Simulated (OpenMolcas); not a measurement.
# Rh²⁺ among point charges: CASSCF and CASPT2 levels and susceptibility, part 2 of 2

Aim: the splitting of the states of Rh²⁺ in the field of 6 point charges, its lowest levels with spin-orbit coupling and its magnetic susceptibility.

OpenMolcas 26.06; ANO-RCC-VDZP, DKH2, active space 7 electrons in 5 orbitals (4d), orbitals: per spin and parity. Surroundings: 6 point charges of -1.1 e arranged as a tetragonal octahedron (D4h), 2.17 Å from the ion, with the axial distance 1.953 Å. The steps go on from the part before.

**8. What came out**

This closing draws on all 2 parts.

```
                                            quantity                                                                        value
                                              method  SS-CASPT2, IPEA 0.25, imaginary shift 0.1 (closed shells correlated: 4s 4p)
                              spin-free ground state                                               4E, 2-fold in its orbital part
first state of the same spin within the active space                                                              4A2 at 992 cm⁻¹
                                        lowest level                                            2-fold E1/2, g = 1.98, 1.98, 9.24
                                          next level                                                                   716.7 cm⁻¹
                                         χT at 300 K                                                               3.83 cm³ K/mol
                           effective moment at 300 K                                                                      5.54 μB
```

Cost by method:

| method | time of its own steps | time with the reference |
| --- | --- | --- |
| A. CASSCF | 14 s | 14 s |
| B. SS-CASPT2, IPEA 0.25, imaginary shift 0.1, +4s 4p | 4.1 s | 18 s |

Times are of one thread on a shared host.

In words: The spin-free ground state (4E) comes to 98 % from free-ion F terms and keeps the highest spin of the shell. χT at 300 K is 3.83, against 1.88 cm³ K/mol for the spin alone, so orbital moment adds to it. An active space of the d shell alone favours high spin; real ions in strong fields can be low spin. The field of point charges can differ much from that of real complexes. With metal d orbitals alone active, the gaps between spin states are rough; where two lie within a few thousand cm-1, their order is open. This is an electrostatic model: the charges have no orbitals.

Run times: of two timed runs behind this, the shorter took 4.1 s of wall time and the longer 14 s, on one thread (processor not recorded).
